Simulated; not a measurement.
# CaO: structure types compared, part 4 of 4

Aim: relax 2 candidate structures of CaO by the same steps and rank them by energy.

DFT PBE, scalar-relativistic, plane waves, PAW. The steps go on from the part before.

### 9 Changing settings: dr2_threshold 1.0e-11, n_extra_bands 4, chi_scale 0.3

File input.yaml:

```yaml
crystal:
  lattice:
    - [2.4153549801, -2.4153981776, 0.0]
    - [2.4153549801, 2.4153981776, 0.0]
    - [0.0, 0.0, 9.662844701]
  atoms:
    - { symbol: Ca, position: [0.2500085928, 0.7499914072, 0.1249981604] }
    - { symbol: Ca, position: [0.7499914072, 0.2500085928, 0.8750018396] }
    - { symbol: Ca, position: [0.2499914072, 0.7500085928, 0.6249981604] }
    - { symbol: Ca, position: [0.7500085928, 0.2499914072, 0.3750018396] }
    - { symbol: O, position: [0.2499875954, 0.7500124046, 0.3750016519] }
    - { symbol: O, position: [0.7500124046, 0.2499875954, 0.6249983481] }
    - { symbol: O, position: [0.2500124046, 0.7499875954, 0.8750016519] }
    - { symbol: O, position: [0.7499875954, 0.2500124046, 0.1249983481] }
basis:
  ecutwfc: 420
kpoints:
  mp_grid: { grid: [8, 8, 2] }
hamiltonian:
  xc: pbe
scf:
  occupations: { method: gaussian, width: 0.02 }
  convergence: { dr2_threshold: 1.0e-11 }
  n_extra_bands: 4
  initial_density: { chi_scale: 0.3 }
output:
  forces: true
  eigenvalues: true
  stress: true
```

On the command line:

```sh
dft run input.yaml --threads 1 --pin off --max-ram 2560MiB --backend cpu --events-out ev --progress --plain --runs-dir out
```

Standard output:

```text
Warning: at least one further symmetry operation maps every atom of the structure, as the run holds it, onto an atom to within 3.52e-5 (fractional), and is not used: no operation is sought that the atoms, as the run holds them, miss by more than 2.00e-5, twice crystal.symmetry.tolerance (1.0e-5). The run uses 8 unitary operations. The run imposes no operation that its atoms and lattice do not hold. Figures that only the operations left out would make equal are not made equal, and some can differ by far more than the structure misses those operations by: interpolated phonon frequencies and what the tetrahedron methods give by atom among them (crystal.symmetry.tolerance lists what is known). If the more symmetric structure is meant (of a frozen-density pass: in the run whose state it reads), write the positions to more decimals or symmetrise them. If the atoms are displaced on purpose, the operation is rightly left out
Warning: RAYON_NUM_THREADS=1 ignored (pool sized by the plan → 1); use --threads N
scf.n_extra_bands = 4 over 32 filled bands (N_el = 64.0): the run solves 36 bands
Engine: dft, aarch64-unknown-linux-gnu
Pseudopotentials: kind: paw
Pseudopotential: Ca, paw, valence charge 10, recommended cutoff 420 eV (normal), Ca.paw
Pseudopotential: O, paw, valence charge 6, recommended cutoff 420 eV (normal), O.paw
Functional definition: PBE
  parameter kappa = 0.804
  parameter beta = 0.06672455060314922
  exchange = pbe_x(kappa = kappa, mu = beta*pi^2/3)
  correlation = pbe_c(beta = beta)
Crystal: 8 atoms, lattice volume = 112.747 Å³
Basis set: ecut = 420 eV, 2213 PW (Γ), exchange–correlation on 48×48×144 points (8 copies of the dense FFT grid, shifted against one another)
Bands: 36, of which v1, the nominal top of the filled ones, is band 32 counted from 1 (31 counted from 0)
Symmetry: 8 space group operations
Space group: Cmce (ITA 64), of the structure as read, at distance tolerance 4.8e-5 Å
k-points: 42 of 128
Non-local potential: Ca, projectors of the file, l = 0: 3, l = 1: 2, l = 2: 2
Non-local potential: O, projectors of the file, l = 0: 2, l = 1: 2, l = 2: 1
PAW form: soft (Blöchl's): semilocal exchange-correlation on the pseudo side does not see the compensation charge
PAW one-centre angular grid: Ca, 110 points (default); XC on 64 Gauss nodes
PAW one-centre angular grid: O, 110 points (default); XC on 64 Gauss nodes
Initial density: superposition of atomic densities (chi_scale 0.3, normalization cell, long waves kept (reshape's long-wave potential 0.00 eV rms))
Initial wavefunctions: pseudopotential atomic-orbital guess
Functional: x = pbe(κ = 0.804, μ = 0.2195149727645171), c = pbe(β = 0.06672455060314922)
SCF iter   1: F=—  HF=-9684.598589 eV  |F-HF|=—  |Δ(HF+E_count)|=         —  Δρ=7.49e-1  dr2=8.44e2  ethr=3.10e-3  ⟨swp⟩=13.0  Hψ=9205  notcnv=0  defer=4
preconditioner: auto → Kerker (q_TF=auto, 2.483 Å⁻¹)  [metal: Δε(μ)=0.007 eV  Ē_g=3.985 eV  σ=0.020 eV  W_gap=0.21  n_scr=26 (ndim 8)  ℏωp=19.8 eV  f_vac=0.000  D(μ)=8.81/eV (n_scr^D=102)]
SCF iter   2: F=—  HF=-9565.911161 eV  |F-HF|=—  |Δ(HF+E_count)|=    1.19e2  Δρ=2.70e-1  dr2=5.70e1  ethr=3.10e-3  ⟨swp⟩=10.8  Hψ=11718  notcnv=0  defer=11
preconditioner: auto → Resta (q_TF=auto, 2.483 Å⁻¹)  ε∞=3.2  [insulator: Δε(μ)=7.597 eV  Ē_g=17.698 eV  σ=0.020 eV  W_gap=1.00  n_scr=26 (ndim 8)  ℏωp=26.2 eV  f_vac=0.000  D(μ)=0.00/eV (n_scr^D=0)  ε∞_Penn≈3.2]
SCF iter   3: F=—  HF=-9551.873373 eV  |F-HF|=—  |Δ(HF+E_count)|=    1.40e1  Δρ=6.81e-2  dr2=4.20e0  ethr=3.10e-3  ⟨swp⟩=5.9  Hψ=4338  notcnv=0  defer=9
SCF iter   4: F=—  HF=-9550.844306 eV  |F-HF|=—  |Δ(HF+E_count)|=    1.03e0  Δρ=8.33e-3  dr2=4.54e-2  ethr=3.10e-3  ⟨swp⟩=4.1  Hψ=3858  notcnv=0  defer=10
SCF iter   5: F=—  HF=-9550.887790 eV  |F-HF|=—  |Δ(HF+E_count)|=   4.35e-2  Δρ=2.53e-3  dr2=7.68e-3  ethr=7.09e-5  ⟨swp⟩=6.5  Hψ=3932  notcnv=0  defer=11
SCF iter   6: F=—  HF=-9550.890917 eV  |F-HF|=—  |Δ(HF+E_count)|=   3.13e-3  Δρ=1.64e-3  dr2=2.41e-3  ethr=1.20e-5  ⟨swp⟩=2.8  Hψ=3139  notcnv=0  defer=3
SCF iter   7: F=—  HF=-9550.890712 eV  |F-HF|=—  |Δ(HF+E_count)|=   2.05e-4  Δρ=3.53e-4  dr2=1.24e-4  ethr=3.76e-6  ⟨swp⟩=2.1  Hψ=2181  notcnv=0  defer=1
SCF iter   8: F=—  HF=-9550.890738 eV  |F-HF|=—  |Δ(HF+E_count)|=   2.68e-5  Δρ=5.51e-5  dr2=5.00e-6  ethr=1.93e-7  ⟨swp⟩=2.2  Hψ=2071  notcnv=0
SCF iter   9: F=—  HF=-9550.890654 eV  |F-HF|=—  |Δ(HF+E_count)|=   8.40e-5  Δρ=2.43e-5  dr2=9.34e-7  ethr=7.82e-9  ⟨swp⟩=2.0  Hψ=2850  notcnv=0
SCF iter  10: F=—  HF=-9550.890654 eV  |F-HF|=—  |Δ(HF+E_count)|=   3.04e-7  Δρ=6.89e-6  dr2=2.48e-8  ethr=1.46e-9  ⟨swp⟩=2.0  Hψ=2802  notcnv=0
SCF iter  11: F=—  HF=-9550.890654 eV  |F-HF|=—  |Δ(HF+E_count)|=   2.26e-8  Δρ=3.32e-6  dr2=3.66e-9  ethr=3.87e-11  ⟨swp⟩=2.1  Hψ=2072  notcnv=0
SCF iter  12: F=—  HF=-9550.890654 eV  |F-HF|=—  |Δ(HF+E_count)|=   7.77e-9  Δρ=3.04e-7  dr2=6.07e-11  ethr=5.72e-12  ⟨swp⟩=2.4  Hψ=2767  notcnv=0
SCF iter  13: F=-9550.890654 eV  HF=-9550.890654 eV  |F-HF|=5.46e-12  |Δ(HF+E_count)|=  4.00e-11  Δρ=5.34e-8  dr2=2.59e-12  ethr=1.00e-12  ⟨swp⟩=12.1  Hψ=9430  notcnv=0
SCF 1 converged in 13 iterations: F = -9550.890654 eV  dr2 = 2.59e-12
SCF converged after 13 iterations
Free energy (F): -9550.890654 eV
Harris-Foulkes:  -9550.890654 eV  (|F-HF|=5.46e-12)
Internal energy: -9550.890654 eV  (E = F + TS)
E sigma→0 (E₀):  -9550.890654 eV
Fermi energy:    9.355848 eV
--- Per-component energies (eV) ---
  E_band       = -415.920098
  E_kinetic    = 1822.741474
  E_local      = -3598.281676  (includes V_loc(G=0)·N_el)
  E_nonlocal   = 445.755089
  E_hartree    = 1193.280594
  E_xc         = -852.678162
  E_vxc        = -1072.732878  (∫ρ·V_xc dr)
  E_paw        = -4064.992915  (= ΣΔE_a)
  E_vpaw       = -399.972835  (= ΣTr[D̂ρ^β])
  E_aug_tail   = 0.009554  (compensation charges beyond the density's cutoff)
  E_ewald      = -4496.724613
  E_smearing   = -0.000000  (= −TS)
  E_closure    = 0.000000  (closes the sum)
  Σ components = -9550.890654   (vs F -9550.890654, Δ=0.00e0)
--- Forces (eV/Å), atoms counted from 1 ---
  atom   1  Ca     0.00000000     0.00030217     0.00019430
  atom   2  Ca     0.00000000    -0.00030217    -0.00019430
  atom   3  Ca     0.00000000    -0.00030217     0.00019430
  atom   4  Ca     0.00000000     0.00030217    -0.00019430
  atom   5  O      0.00000000    -0.00030661    -0.00008978
  atom   6  O      0.00000000     0.00030661     0.00008978
  atom   7  O      0.00000000     0.00030661    -0.00008978
  atom   8  O      0.00000000    -0.00030661     0.00008978
  max |Σ_I F_I| component: 1.08e-19 eV/Å
--- Stress (GPa, compression-positive) ---
       -0.001985       0.000000       0.000000
        0.000000      -0.004563       0.000000
        0.000000       0.000000      -0.018043
  P = ⅓ Tr σ = -0.0082 GPa (-0.082 kbar)
--- Band table (eV; the first three rows and the last of 42) ---
  k-point 0: bands = ["-30.1758", "-30.1134", "-30.1134", "-30.0519", "-11.5197", "-11.4319", "-11.4319", "-11.1667", "-11.1667", "-11.0592", "-11.0592", "-11.0592", "-11.0592", "-10.9517", "-10.9516", "-10.9515", "-7.9604", "-7.7255", "-7.4628", "-7.4628", "5.8778", "5.8778", "6.2206", "7.1505", "7.1506", "7.2311", "7.2311", "7.2311", "7.2311", "7.5269", "7.5271", "7.5272", "11.1850", "12.1337", "12.2304", "12.2305"]
  k-point 1: bands = ["-30.1575", "-30.1575", "-30.0698", "-30.0698", "-11.5286", "-11.5286", "-11.1491", "-11.1491", "-11.1352", "-11.1352", "-11.1352", "-11.1352", "-10.9831", "-10.9831", "-10.9831", "-10.9831", "-7.7207", "-7.7207", "-7.5779", "-7.5779", "5.9565", "5.9565", "6.7128", "6.7128", "7.1571", "7.1571", "7.1572", "7.1572", "7.4101", "7.4101", "7.4101", "7.4101", "11.4630", "11.4630", "12.8819", "12.8819"]
  k-point 2: bands = ["-30.1664", "-30.1086", "-30.1086", "-30.0518", "-11.5259", "-11.5259", "-11.4936", "-11.2632", "-11.1507", "-11.0786", "-11.0510", "-11.0510", "-11.0484", "-11.0484", "-10.9683", "-10.9516", "-7.8210", "-7.6205", "-7.3641", "-7.3641", "5.8060", "5.8060", "6.2432", "6.8399", "6.9723", "6.9724", "7.0302", "7.0885", "7.0885", "7.1332", "7.3550", "7.4572", "11.6092", "12.5718", "12.5719", "12.5951"]
  k-point 41: bands = ["-30.0514", "-30.0514", "-30.0514", "-30.0514", "-11.4690", "-11.4690", "-11.4690", "-11.4690", "-11.2606", "-11.2606", "-11.2606", "-11.2606", "-11.2196", "-11.2196", "-11.2195", "-11.2195", "-7.5447", "-7.5447", "-7.5447", "-7.5447", "6.2707", "6.2707", "6.2708", "6.2708", "6.6911", "6.6911", "6.6911", "6.6911", "6.8694", "6.8694", "6.8695", "6.8695", "11.9986", "11.9986", "11.9987", "11.9987"]
```

Wall time 20 s (1 thread of Arm Neoverse V1, shared host); peak memory 0.38 GiB.

| run | ending | energy change | pressure (GPa) | gap (eV) | force (eV/Å) | cycles | time |
| --- | --- | --- | --- | --- | --- | --- | --- |
| step 8 | converged | 0 | 0.0 | 3.66 | 0.00 | - | 8.5 min |
| variant | converged | 0.0 meV/atom | 0.0 | 3.66 | 0.00 | 13 | 20 s |

With the changed convergence setting, band count and start the energy agrees within 0.5 meV/atom.

### 10 Relaxation repeated (candidate B)

File input.yaml:

```yaml
crystal:
  lattice:
    - [2.4153549801, -2.4153981776, 0.0]
    - [2.4153549801, 2.4153981776, 0.0]
    - [0.0, 0.0, 9.662844701]
  atoms:
    - { symbol: Ca, position: [0.2500085928, 0.7499914072, 0.1249981604] }
    - { symbol: Ca, position: [0.7499914072, 0.2500085928, 0.8750018396] }
    - { symbol: Ca, position: [0.2499914072, 0.7500085928, 0.6249981604] }
    - { symbol: Ca, position: [0.7500085928, 0.2499914072, 0.3750018396] }
    - { symbol: O, position: [0.2499875954, 0.7500124046, 0.3750016519] }
    - { symbol: O, position: [0.7500124046, 0.2499875954, 0.6249983481] }
    - { symbol: O, position: [0.2500124046, 0.7499875954, 0.8750016519] }
    - { symbol: O, position: [0.7499875954, 0.2500124046, 0.1249983481] }
basis:
  ecutwfc: 420
kpoints:
  mp_grid: { grid: [8, 8, 4] }
hamiltonian:
  xc: pbe
scf:
  occupations: { method: gaussian, width: 0.02 }
output:
  forces: true
  stress: true
  eigenvalues: true
  write_density: true
  write_potential: true
  elf: true
  volumetric_format: npy
relax:
  adjacent_minimum: "off"
  f_tol: 0.01
  max_steps: 80
  cell: { stress_tol: 0.05 }
```

On the command line:

```sh
dft run input.yaml --threads 1 --pin off --max-ram 2560MiB --backend cpu --events-out ev --progress --plain --runs-dir out
```

Standard output, cut to the lines that bear on the results:

```text
Warning: at least one further symmetry operation maps every atom of the structure, as the run holds it, onto an atom to within 3.52e-5 (fractional), and is not used: no operation is sought that the atoms, as the run holds them, miss by more than 2.00e-5, twice crystal.symmetry.tolerance [...]
Warning: RAYON_NUM_THREADS=1 ignored (pool sized by the plan → 1); use --threads N
[...]
[... 3 set-up lines as earlier in the session ...]
[...]
    - [2.4153549801, 2.4153981776, 0.0]
    - [0.0, 0.0, 9.662844701]
  atoms:
    - { symbol: Ca, position: [0.2500085928, 0.7499914072, 0.12499816039999999] }
    - { symbol: Ca, position: [0.7499914072, 0.2500085928, 0.8750018395999999] }
    - { symbol: Ca, position: [0.24999140719999996, 0.7500085928, 0.6249981604] }
    - { symbol: Ca, position: [0.7500085928, 0.24999140719999996, 0.3750018396] }
    - { symbol: O, position: [0.24998759540000004, 0.7500124046, 0.3750016519] }
    - { symbol: O, position: [0.7500124046, 0.24998759540000004, 0.6249983480999999] }
    - { symbol: O, position: [0.25001240459999996, 0.7499875954, 0.8750016519] }
    - { symbol: O, position: [0.7499875954, 0.25001240459999996, 0.1249983481] }
```

Wall time 39 s (1 thread of Arm Neoverse V1, shared host); peak memory 0.47 GiB.

The steps of the relaxation:

| step | E - E(step 1) (eV/cell) | largest force component (eV/Å) | pressure (GPa) | volume (Å³) |
| --- | --- | --- | --- | --- |
| 1 | 0.0000 | 0.0003 | -0.01 | 112.75 |
| 2 | 0.0000 | 0.0003 | -0.01 | 112.75 |

Step 1 is the start. Step 2 repeats the geometry before it on a plane-wave basis chosen anew for that cell, so its energy need not be comparable with the rows above.

|  | before | after | change |
| --- | --- | --- | --- |
| a (Å) | 3.416 | 3.416 | 0.0 % |
| b (Å) | 3.416 | 3.416 | 0.0 % |
| c (Å) | 9.663 | 9.663 | 0.0 % |
| volume (Å³/atom) | 14.09 | 14.09 | 0.0 % |
| shortest distance (Å) | 2.415 | 2.415 | 0.0 % |
| space group (0.01 Å) | Fm-3m | Fm-3m | same |

Density in a lattice plane of the grid's cell (edges 3.42 and 9.66 Å, at 0.250 of the third edge), which holds Ca and O.

Ten even steps from ' ' (0.04 e/Å³) to '@' (5.99 e/Å³):
```
          ..::..
..      ..**@@**
..      ..**@@**
          ..::..
                
          ......
          ==@@==
          ==@@==
          ......
                
          ..::..
..      ..**@@**
..      ..**@@**
          ..::..
                
          ......
          ==@@==
          ++@@++
          ......
                
```
Columns run along the first of these edges and rows up along the second, over one cell in 8 and 20 even steps from the bottom left corner. Atoms in the plane (fractional): Ca at (0.75, 0.88), Ca at (0.75, 0.38), O at (0.75, 0.62), O at (0.75, 0.12).

ELF in the same plane.

Ten even steps from '0' (0.02) to '9' (0.86):
```
10001787
60006999
60006999
10001797
00000111
61016898
82028969
82028969
61016898
00000111
10001797
60006999
60006999
10001787
00000111
61016898
82028969
82028969
61016898
00000000
```
Columns run along the first of these edges and rows up along the second, over one cell in 8 and 20 even steps from the bottom left corner. Atoms in the plane (fractional): Ca at (0.75, 0.88), Ca at (0.75, 0.38), O at (0.75, 0.62), O at (0.75, 0.12).

Both are smooth fields of the valence electrons: close to the nuclei they are not physical.

Outside the cores ELF peaks at 0.83 in the shell around O, 0.6 Å from O.

### 11 Ranking

This closing draws on all 4 parts. Changes of volume or cell count from the first structure of part 1.

Formation energies count from the elements, computed with the same settings in runs not shown here.

| candidate | start | space group at the end | atoms | volume (Å³/atom) | energy above the lowest (meV/atom) | gap on the mesh (eV) | formation energy (eV/atom) |
| --- | --- | --- | --- | --- | --- | --- | --- |
| B | structure listed in a database for this formula (Cmce, No. 64) | Fm-3m | 8 | 14.09 | 0.0 | 3.66 | -2.947 |
| A | structure listed in a database for this formula (Fm-3m, No. 225) | Fm-3m | 2 | 14.09 | 0.0 | 3.66 | -2.947 |

What this shows: B and A end within 0.1 meV/atom of each other in the same space group, most likely the same structure. The ranking holds among these candidates alone. Candidate B ended in another space group than at the start: Cmce to Fm-3m. With -2.95 eV/atom the lowest lies under the elements, which doesn't yet make it stable against other compounds of them.

These are semilocal Kohn-Sham gaps, which aren't the measured quantity. Such gaps usually fall short of the measured ones.
